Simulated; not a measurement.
# GeH (doublet): the correlation ladder at distance Ge1–H2 = 2.918 Å, cc-pVQZ

Aim: climb from Hartree-Fock through coupled cluster and multireference methods for GeH (doublet) at one geometry and basis, and see what each rung misses.

Method: cc-pVQZ, core rule «outside noble gas», up to 14 orbitals frozen; program: unnamed code, Gaussian basis.

To be run: UHF; CCSD(T) on ROHF; CCSD(T) on UHF; BCCD(T) on ROHF; CCSDT(Q) on ROHF; CCSDT(Q) on UHF; CASSCF and MRCISD+Q, 3 electrons in 3 orbitals; CASSCF and NEVPT2, 3 electrons in 3 orbitals; CASSCF and MRCISD+Q, 5 electrons in 5 orbitals; CASSCF and NEVPT4(SD), 5 electrons in 5 orbitals; CASSCF and NEVPT2, 5 electrons in 5 orbitals; Full CI.

10 further runs of the same task are left out: 1 for a known fault of the program, 9 that didn't finish. Runs told in other sessions of the task aren't counted.

**1. What is computed**

The geometry derives from a PBE0/def2-TZVP stationary point (not a proven minimum). One bond is set to the value named and the two fragments are kept rigid. No spin-orbit coupling is included. The filled d shell of Ge may be among the frozen orbitals whatever the setting's name suggests.

2 atoms, charge 0, spin multiplicity 2.

Atoms are counted from 1 here; the program's logs count them from 0.

No contacts short enough for the rule that draws bonds.

In the tables R marks a restricted open-shell determinant and U an unrestricted one; 'pair' is the active space of 3 electrons in 3 orbitals; 'valence' is the active space of 5 electrons in 5 orbitals; energies count from the table's Hartree-Fock row.

**2. UHF**

The input, in.yaml:

```yaml
crystal:
  periodic: [false, false, false]
  atoms:
    - {symbol: Ge, position_ang: [0.000000, 0.000000, 0.000000]}
    - {symbol: H, position_ang: [0.000000, 0.000000, 2.918000]}
basis:
  gaussian: {orbitals: cc-pVQZ}
magnetization: {spin_polarized: true, initial_magnetization: 1}
hamiltonian: {xc: hf}
output: {orbitals: {seedname: orbitals}}
```

Started as:

```bash
$ dft run in.yaml --threads 1 --pin off --events-out ev --progress --plain --max-ram 4096MiB --backend cpu
```

What it wrote:

```text
Functional definition: HF
  name "HF"
  cite "Fock, Z. Phys. 61, 126 (1930) doi:10.1007/BF01340294"
  parent pbe
  exchange = exact_x
  correlation = 0
636 factors; their error is unknown
mean field evaluation 1: about -56483.9335 eV, gradient 8.3e0 eV
mean field evaluation 2: about -56485.0243 eV, gradient 4.3e0 eV
mean field evaluation 4: about -56485.1678 eV, gradient 5.7e-1 eV
mean field evaluation 8: about -56485.1690 eV, gradient 6.0e-2 eV
mean field evaluation 16: about -56487.2364 eV, gradient 5.6e-1 eV
mean field evaluation 32: about -56487.2366 eV, gradient 4.3e-2 eV
mean field evaluation 64: about -56487.2099 eV, gradient 1.5e0 eV
mean field evaluation 96: about -56486.0040 eV, gradient 2.7e-1 eV
mean field evaluation 128: about -56485.1690 eV, gradient 6.0e-2 eV
mean field evaluation 160: about -56486.1082 eV, gradient 6.2e0 eV
mean field -56487.23664595 eV, -2075.8676583145 hartree, gradient 1.7e-6 eV, S^2 1.629487; 8 other end points of the search recorded, 0 dependent functions left out
reference -56487.23664595 eV, -2075.8676583145 hartree; 17, 16 occupied and 81, 82 virtual orbitals, 636 factors
Total energy: -56487.23664595 eV, -2075.8676583145 hartree
```

Wall time 6.5 s (1 thread of AMD EPYC 7R13, shared host).

From the report: ⟨S²⟩ of the determinant 1.629 (pure doublet: 0.75). The determinant of HF (⟨S²⟩ 1.63) is far from a pure spin state, so its energy mixes those of several spin states; that is harmless only where they are near-degenerate.

**3. CCSD(T) on ROHF**

The input, in.yaml:

```yaml
crystal:
  periodic: [false, false, false]
  atoms:
    - {symbol: Ge, position_ang: [0.000000, 0.000000, 0.000000]}
    - {symbol: H, position_ang: [0.000000, 0.000000, 2.918000]}
basis:
  gaussian: {orbitals: cc-pVQZ}
magnetization: {spin_polarized: false, initial_magnetization: 1}
correlation: {method: ccsd_t, electrons: outside_noble_gas}
```

The command is unchanged.

What it wrote, cut to the lines that bear on the results:

```text
Functional definition: HF
  name "HF"
  cite "Fock, Z. Phys. 61, 126 (1930) doi:10.1007/BF01340294"
  parent pbe
[...]
591 factors; integrals over basis functions are off by at most 7.9e-4 eV
[...]
mean field -56485.85982015 eV, -2075.8170608996 hartree, gradient 3.1e-6 eV, S^2 0.750000; 8 other end points of the search recorded, 0 dependent functions left out
[...]
determinant -56485.85982015 eV, -2075.8170608996 hartree, with singles and doubles -56489.43087755 eV, -2075.9482948385 hartree
determinant -56485.51532577 eV, -2075.8044009647 hartree, with singles and doubles -56488.09092761 eV, -2075.8990525863 hartree
determinant -56485.37406577 eV, -2075.7992097552 hartree, with singles and doubles -56488.10603066 eV, -2075.8996076134 hartree
unrestricted determinant -56487.23705485 eV, -2075.8676733413 hartree, S^2 1.6295
14 core orbitals not correlated: weight in the atoms' cores, before any rotation towards them, 1.000 or more for the frozen orbitals, at most 0.000 for the correlated occupied ones
reference -56485.85982015 eV, -2075.8170608996 hartree; 3, 2 occupied and 81, 82 virtual orbitals, 591 factors
second order -2.43084790 eV of doubles, -0.06408527 eV of singles
cycle   1  -3.41803173 eV  change   -1.1e-1 eV  update   3.2e-2
[...]
cycle  15  -3.45984721 eV  change   -5.7e-7 eV  update   3.1e-6
perturbative correction -0.20551598 eV, -0.0075525731 hartree
Total energy: -56489.52518335 eV, -2075.9517605126 hartree
```

Run time: 20 s. Hardware: 1 thread of AMD EPYC 7R13, shared host; peak memory 0.38 GiB.

From the report: correlation -3.6654 eV; T1 0.090; largest double amplitude 0.33.

**4. CCSD(T) on UHF**

in.yaml: that of step 3 with these lines changed.

```diff
@@ -7,3 +7,3 @@
   gaussian: {orbitals: cc-pVQZ}
-magnetization: {spin_polarized: false, initial_magnetization: 1}
+magnetization: {spin_polarized: true, initial_magnetization: 1}
 correlation: {method: ccsd_t, electrons: outside_noble_gas}
```

Same command.

What it wrote, cut to the lines that bear on the results:

```text
Functional definition: HF
  name "HF"
  cite "Fock, Z. Phys. 61, 126 (1930) doi:10.1007/BF01340294"
  parent pbe
[...]
591 factors; integrals over basis functions are off by at most 7.9e-4 eV
[...]
mean field -56487.23705485 eV, -2075.8676733413 hartree, gradient 2.6e-6 eV, S^2 1.629487; 20 other end points of the search recorded, 0 dependent functions left out
determinant -56487.23705485 eV, -2075.8676733413 hartree, with singles and doubles -56489.35880058 eV, -2075.9456460589 hartree
determinant -56487.09873667 eV, -2075.8625902419 hartree, with singles and doubles -56489.02887433 eV, -2075.9335214926 hartree
determinant -56486.95770453 eV, -2075.8574074065 hartree, with singles and doubles -56489.12945290 eV, -2075.9372176870 hartree
determinant -56486.80118087 eV, -2075.8516552681 hartree, with singles and doubles -56488.74462036 eV, -2075.9230753521 hartree
[...]
determinant -56487.23705485 eV, -2075.8676733413 hartree, with singles and doubles -56489.35163850 eV, -2075.9453828571 hartree
determinant -56487.09873667 eV, -2075.8625902419 hartree, with singles and doubles -56488.96873744 eV, -2075.9313115026 hartree
determinant -56486.95770453 eV, -2075.8574074065 hartree, with singles and doubles -56489.20328321 eV, -2075.9399309006 hartree
determinant -56485.96448627 eV, -2075.8209073087 hartree, with singles and doubles -56489.43183377 eV, -2075.9483299787 hartree
14 core orbitals not correlated: weight in the atoms' cores, before any rotation towards them, 1.000 or more for the frozen orbitals, at most 0.000 for the correlated occupied ones
reference -56487.23705485 eV, -2075.8676733413 hartree; 3, 2 occupied and 81, 82 virtual orbitals, 591 factors
second order -1.56148420 eV of doubles, -0.00000000 eV of singles
cycle   1  -2.11458386 eV  change   -2.1e-7 eV  update   3.9e-6
perturbative correction -0.11039742 eV, -0.0040570303 hartree
Total energy: -56489.46203612 eV, -2075.9494398950 hartree
```

Wall time 53 s (1 thread of AMD EPYC 7R13, shared host); peak memory 0.47 GiB.

From the report: ⟨S²⟩ of the determinant 1.629 (pure doublet: 0.75); correlation -2.2250 eV; T1 0.069; largest double amplitude 0.19. The determinant of CCSD(T) (⟨S²⟩ 1.63) is far from a pure spin state, so its energy mixes those of several spin states; high orders of coupled cluster remove much of that, low ones don't.

**5. BCCD(T) on ROHF**

The input, in.yaml:

```yaml
crystal:
  periodic: [false, false, false]
  atoms:
    - {symbol: Ge, position_ang: [0.000000, 0.000000, 0.000000]}
    - {symbol: H, position_ang: [0.000000, 0.000000, 2.918000]}
basis:
  gaussian: {orbitals: cc-pVQZ}
magnetization: {spin_polarized: false, initial_magnetization: 1}
correlation: {method: bccd_t, electrons: outside_noble_gas}
```

Started as:

```bash
$ dft run in.yaml --threads 2 --pin off --events-out ev --progress --plain --max-ram 24576MiB --backend cuda --devices 0, --max-vram 18GiB
```

What it wrote, cut to the lines that bear on the results:

```text
Functional definition: HF
  name "HF"
  cite "Fock, Z. Phys. 61, 126 (1930) doi:10.1007/BF01340294"
  parent pbe
[...]
591 factors; integrals over basis functions are off by at most 7.9e-4 eV
[...]
mean field -56485.85982015 eV, -2075.8170608996 hartree, gradient 3.1e-6 eV, S^2 0.750000; 8 other end points of the search recorded, 0 dependent functions left out
[...]
determinant -56485.85982015 eV, -2075.8170608996 hartree, with singles and doubles -56489.43087748 eV, -2075.9482948357 hartree
determinant -56485.51532577 eV, -2075.8044009647 hartree, with singles and doubles -56488.09092658 eV, -2075.8990525487 hartree
determinant -56485.37406577 eV, -2075.7992097552 hartree, with singles and doubles -56488.10602939 eV, -2075.8996075665 hartree
unrestricted determinant -56487.23705485 eV, -2075.8676733413 hartree, S^2 1.6295
14 core orbitals not correlated: weight in the atoms' cores, before any rotation towards them, 1.000 or more for the frozen orbitals, at most 0.000 for the correlated occupied ones
reference -56485.85982015 eV, -2075.8170608996 hartree; 3, 2 occupied and 81, 82 virtual orbitals, 591 factors
second order -2.43084790 eV of doubles, -0.06408527 eV of singles
cycle   1  -3.43857561 eV  change   -1.3e-1 eV  update   7.7e-2
[...]
cycle  19  -3.48766793 eV  change   -2.3e-7 eV  update   4.1e-6
perturbative correction -0.13726319 eV, -0.0050443290 hartree
Total energy: -56489.48475126 eV, -2075.9502746610 hartree
```

Run time: 10 s. Hardware: 1 × H100 (card shared with other runs) with 2 threads of AMD EPYC 7R13, shared host; peak host memory 0.85 GiB.

From the report: correlation -3.6249 eV; largest double amplitude 0.25.

**6. CCSDT(Q) on ROHF**

in.yaml: that of step 5 with these lines changed.

```diff
@@ -8,2 +8,2 @@
 magnetization: {spin_polarized: false, initial_magnetization: 1}
-correlation: {method: bccd_t, electrons: outside_noble_gas}
+correlation: {method: ccsdt_q, electrons: outside_noble_gas}
```

Same command.

What it wrote, cut to the lines that bear on the results:

```text
Functional definition: HF
  name "HF"
  cite "Fock, Z. Phys. 61, 126 (1930) doi:10.1007/BF01340294"
  parent pbe
[...]
1015 factors; integrals over basis functions are off by at most 2.2e-7 eV
[...]
mean field -56485.85981866 eV, -2075.8170608447 hartree, gradient 2.1e-6 eV, S^2 0.750000; 8 other end points of the search recorded, 0 dependent functions left out
[...]
determinant -56485.85981866 eV, -2075.8170608447 hartree, with singles and doubles -56489.43090676 eV, -2075.9482959120 hartree
determinant -56485.51533059 eV, -2075.8044011417 hartree, with singles and doubles -56488.09093572 eV, -2075.8990528845 hartree
determinant -56485.37406985 eV, -2075.7992099052 hartree, with singles and doubles -56488.10604414 eV, -2075.8996081087 hartree
unrestricted determinant -56487.23705592 eV, -2075.8676733805 hartree, S^2 1.6295
14 core orbitals not correlated: weight in the atoms' cores, before any rotation towards them, 1.000 or more for the frozen orbitals, at most 0.000 for the correlated occupied ones
reference -56485.85981866 eV, -2075.8170608447 hartree; 3, 2 occupied and 81, 82 virtual orbitals, 1015 factors
second order -2.43088479 eV of doubles, -0.06408514 eV of singles
cycle   1  -2.93002443 eV  change   -4.3e-1 eV  update   1.2e-1
[...]
cycle  28  -3.68899842 eV  change    1.3e-7 eV  update   2.3e-7
perturbative correction -0.01093342 eV, -0.0004017957 hartree
Total energy: -56489.55975049 eV, -2075.9530308318 hartree
```

Wall time 7.5 s (1 × H100 (card shared with other runs) with 2 threads of AMD EPYC 7R13, shared host); peak host memory 0.87 GiB.

From the report: correlation -3.6999 eV; T1 0.085; largest double amplitude 0.38.

**7. CCSDT(Q) on UHF**

in.yaml: that of step 6 with these lines changed.

```diff
@@ -7,3 +7,3 @@
   gaussian: {orbitals: cc-pVQZ}
-magnetization: {spin_polarized: false, initial_magnetization: 1}
+magnetization: {spin_polarized: true, initial_magnetization: 1}
 correlation: {method: ccsdt_q, electrons: outside_noble_gas}
```

Launched as before.

What it wrote, cut to the lines that bear on the results:

```text
Functional definition: HF
  name "HF"
  cite "Fock, Z. Phys. 61, 126 (1930) doi:10.1007/BF01340294"
  parent pbe
[...]
1015 factors; integrals over basis functions are off by at most 2.2e-7 eV
[...]
mean field -56487.23705592 eV, -2075.8676733805 hartree, gradient 2.0e-6 eV, S^2 1.629487; 19 other end points of the search recorded, 0 dependent functions left out
determinant -56487.23705592 eV, -2075.8676733805 hartree, with singles and doubles -56489.35880720 eV, -2075.9456463021 hartree
determinant -56487.09873797 eV, -2075.8625902895 hartree, with singles and doubles -56489.02887962 eV, -2075.9335216869 hartree
determinant -56486.95770927 eV, -2075.8574075804 hartree, with singles and doubles -56489.12946235 eV, -2075.9372180342 hartree
determinant -56486.80118541 eV, -2075.8516554347 hartree, with singles and doubles -56488.74462511 eV, -2075.9230755265 hartree
[...]
determinant -56487.09873797 eV, -2075.8625902895 hartree, with singles and doubles -56488.96873798 eV, -2075.9313115226 hartree
determinant -56486.95770927 eV, -2075.8574075804 hartree, with singles and doubles -56489.20327508 eV, -2075.9399306019 hartree
determinant -56485.96448475 eV, -2075.8209072528 hartree, with singles and doubles -56489.43185797 eV, -2075.9483308681 hartree
14 core orbitals not correlated: weight in the atoms' cores, before any rotation towards them, 1.000 or more for the frozen orbitals, at most 0.000 for the correlated occupied ones
reference -56487.23705592 eV, -2075.8676733805 hartree; 3, 2 occupied and 81, 82 virtual orbitals, 1015 factors
second order -1.56149131 eV of doubles, -0.00000000 eV of singles
cycle   1  -1.83752219 eV  change   -2.8e-1 eV  update   5.8e-2
[...]
cycle  32  -2.31403282 eV  change    6.3e-8 eV  update   7.2e-8
perturbative correction -0.01044748 eV, -0.0003839378 hartree
Total energy: -56489.56153622 eV, -2075.9530964559 hartree
```

Run time: 13 s. Hardware: 1 × H100 (card shared with other runs) with 2 threads of AMD EPYC 7R13, shared host; peak host memory 0.88 GiB.

From the report: ⟨S²⟩ of the determinant 1.629 (pure doublet: 0.75); correlation -2.3245 eV; T1 0.109; largest double amplitude 0.33. The determinant of CCSDT(Q) (⟨S²⟩ 1.63) is far from a pure spin state, so its energy mixes those of several spin states; high orders of coupled cluster remove much of that, low ones don't.

**8. CASSCF and MRCISD+Q, 3 electrons in 3 orbitals**

The input, in.yaml:

```yaml
crystal:
  periodic: [false, false, false]
  atoms:
    - {symbol: Ge, position_ang: [0.000000, 0.000000, 0.000000]}
    - {symbol: H, position_ang: [0.000000, 0.000000, 2.918000]}
basis:
  gaussian: {orbitals: cc-pVQZ}
magnetization: {spin_polarized: false, initial_magnetization: 1}
correlation: {method: fic_mrcisd_q, electrons: outside_noble_gas, active_space: {window: {electrons: 3, orbitals: 3}}}
```

Same command.

What it wrote:

```text
Functional definition: HF
  name "HF"
  cite "Fock, Z. Phys. 61, 126 (1930) doi:10.1007/BF01340294"
  parent pbe
  exchange = exact_x
  correlation = 0
591 factors; integrals over basis functions are off by at most 7.9e-4 eV
mean field evaluation 1: about -56484.6074 eV, gradient 1.1e1 eV
mean field evaluation 2: about -56484.6081 eV, gradient 1.1e1 eV
mean field evaluation 4: about -56485.8506 eV, gradient 1.5e0 eV
mean field evaluation 8: about -56485.8598 eV, gradient 8.4e-2 eV
mean field evaluation 16: about -56485.8607 eV, gradient 4.9e-1 eV
mean field evaluation 32: about -56482.9596 eV, gradient 1.1e1 eV
mean field -56485.85982015 eV, -2075.8170608996 hartree, gradient 3.1e-6 eV, S^2 0.750000; 7 other end points of the search recorded, 0 dependent functions left out
reference -56485.85982015 eV, -2075.8170608996 hartree; 17, 16 occupied and 81, 82 virtual orbitals, 591 factors
state -56487.41831339 eV, -2075.8743344698 hartree
contracted CI cycle   1: correlation 0.00000000 eV, 0.0000000000 hartree, residual 9.79e0 eV
contracted CI cycle   2: correlation -1.94296657 eV, -0.0714027046 hartree, residual 2.02e0 eV
contracted CI cycle   3: correlation -2.01965155 eV, -0.0742208255 hartree, residual 5.63e-1 eV
contracted CI cycle   4: correlation -2.02598859 eV, -0.0744537075 hartree, residual 2.43e-1 eV
contracted CI cycle   5: correlation -2.02690087 eV, -0.0744872331 hartree, residual 7.19e-2 eV
contracted CI cycle   6: correlation -2.02698985 eV, -0.0744905032 hartree, residual 2.30e-2 eV
contracted CI cycle   7: correlation -2.02699854 eV, -0.0744908226 hartree, residual 7.81e-3 eV
contracted CI cycle   8: correlation -2.02699981 eV, -0.0744908691 hartree, residual 3.29e-3 eV
contracted CI cycle   9: correlation -2.02700005 eV, -0.0744908777 hartree, residual 1.49e-3 eV
contracted CI cycle  10: correlation -2.02700009 eV, -0.0744908792 hartree, residual 6.18e-4 eV
state -56487.41831339 eV, -2075.8743344698 hartree; corrected -56489.57340491 eV, -2075.9535326225 hartree
state -56486.23022546 eV, -2075.8306730437 hartree
contracted CI cycle   1: correlation 0.00000000 eV, 0.0000000000 hartree, residual 1.08e1 eV
contracted CI cycle   2: correlation -2.49871918 eV, -0.0918262361 hartree, residual 3.58e0 eV
contracted CI cycle   3: correlation -2.82201301 eV, -0.1037070652 hartree, residual 1.73e0 eV
contracted CI cycle   4: correlation -2.91354042 eV, -0.1070706355 hartree, residual 9.70e-1 eV
contracted CI cycle   5: correlation -2.93455680 eV, -0.1078429732 hartree, residual 4.61e-1 eV
contracted CI cycle   6: correlation -2.93766864 eV, -0.1079573314 hartree, residual 1.43e-1 eV
contracted CI cycle   7: correlation -2.93806140 eV, -0.1079717651 hartree, residual 5.93e-2 eV
contracted CI cycle   8: correlation -2.93814802 eV, -0.1079749483 hartree, residual 3.55e-2 eV
contracted CI cycle   9: correlation -2.93818564 eV, -0.1079763307 hartree, residual 2.11e-2 eV
contracted CI cycle  10: correlation -2.93819564 eV, -0.1079766983 hartree, residual 1.00e-2 eV
contracted CI cycle  11: correlation -2.93819786 eV, -0.1079767797 hartree, residual 5.31e-3 eV
contracted CI cycle  12: correlation -2.93819873 eV, -0.1079768116 hartree, residual 4.02e-3 eV
contracted CI cycle  13: correlation -2.93819930 eV, -0.1079768327 hartree, residual 2.97e-3 eV
contracted CI cycle  14: correlation -2.93819953 eV, -0.1079768410 hartree, residual 1.63e-3 eV
contracted CI cycle  15: correlation -2.93819958 eV, -0.1079768430 hartree, residual 6.92e-4 eV
contracted CI cycle  16: correlation -2.93819959 eV, -0.1079768433 hartree, residual 2.31e-4 eV
state -56486.23022546 eV, -2075.8306730437 hartree; corrected -56489.79728875 eV, -2075.9617602019 hartree
state -56486.23022546 eV, -2075.8306730437 hartree; corrected -56489.79728875 eV, -2075.9617602019 hartree
the orbitals are reached from a further start. From the first start the search ends at -56487.41830643 eV, -2075.8743342138 hartree
WARN: the results are in doubt because another end's mean lies 1.188 eV lower, and its corrected mean 0.224 eV higher
Total energy: -56489.79728875 eV, -2075.9617602019 hartree
In doubt: another end's mean lies 1.188 eV lower, and its corrected mean 0.224 eV higher
```

Run time: 8 s. Hardware: 1 × H100 (card shared with other runs) with 2 threads of AMD EPYC 7R13, shared host; peak host memory 0.81 GiB.

From the report: 5 determinants; active occupations 1.96, 1.00, 0.04. The program marks this result as in doubt; its last lines say why.

**9. CASSCF and NEVPT2, 3 electrons in 3 orbitals**

in.yaml: that of step 8 with these lines changed.

```diff
@@ -8,2 +8,2 @@
 magnetization: {spin_polarized: false, initial_magnetization: 1}
-correlation: {method: fic_mrcisd_q, electrons: outside_noble_gas, active_space: {window: {electrons: 3, orbitals: 3}}}
+correlation: {method: sc_nevpt2, electrons: outside_noble_gas, active_space: {window: {electrons: 3, orbitals: 3}}}
```

Same command.

What it wrote, cut to the lines that bear on the results:

```text
Functional definition: HF
  name "HF"
  cite "Fock, Z. Phys. 61, 126 (1930) doi:10.1007/BF01340294"
  parent pbe
[...]
591 factors; integrals over basis functions are off by at most 7.9e-4 eV
[...]
mean field -56485.85982015 eV, -2075.8170608996 hartree, gradient 3.1e-6 eV, S^2 0.750000; 7 other end points of the search recorded, 0 dependent functions left out
reference -56485.85982015 eV, -2075.8170608996 hartree; 17, 16 occupied and 81, 82 virtual orbitals, 591 factors
state -56487.41831339 eV, -2075.8743344698 hartree
state -56487.41831339 eV, -2075.8743344698 hartree; corrected -56489.10175738 eV, -2075.9361998953 hartree
state -56486.23022546 eV, -2075.8306730437 hartree
state -56486.23022546 eV, -2075.8306730437 hartree; corrected -56488.34453994 eV, -2075.9083726675 hartree
state -56487.41831339 eV, -2075.8743344698 hartree; corrected -56489.10175738 eV, -2075.9361998953 hartree
the orbitals are reached from a further start. From the first start the search ends at -56487.41830643 eV, -2075.8743342138 hartree
Total energy: -56489.10175738 eV, -2075.9361998953 hartree
```

Run time: 9.5 s. Hardware: 1 × H100 (card shared with other runs) with 2 threads of AMD EPYC 7R13, shared host; peak host memory 0.79 GiB.

From the report: 5 determinants; active occupations 1.61, 1.00, 0.39.

(Continued in part 2 of 2.)
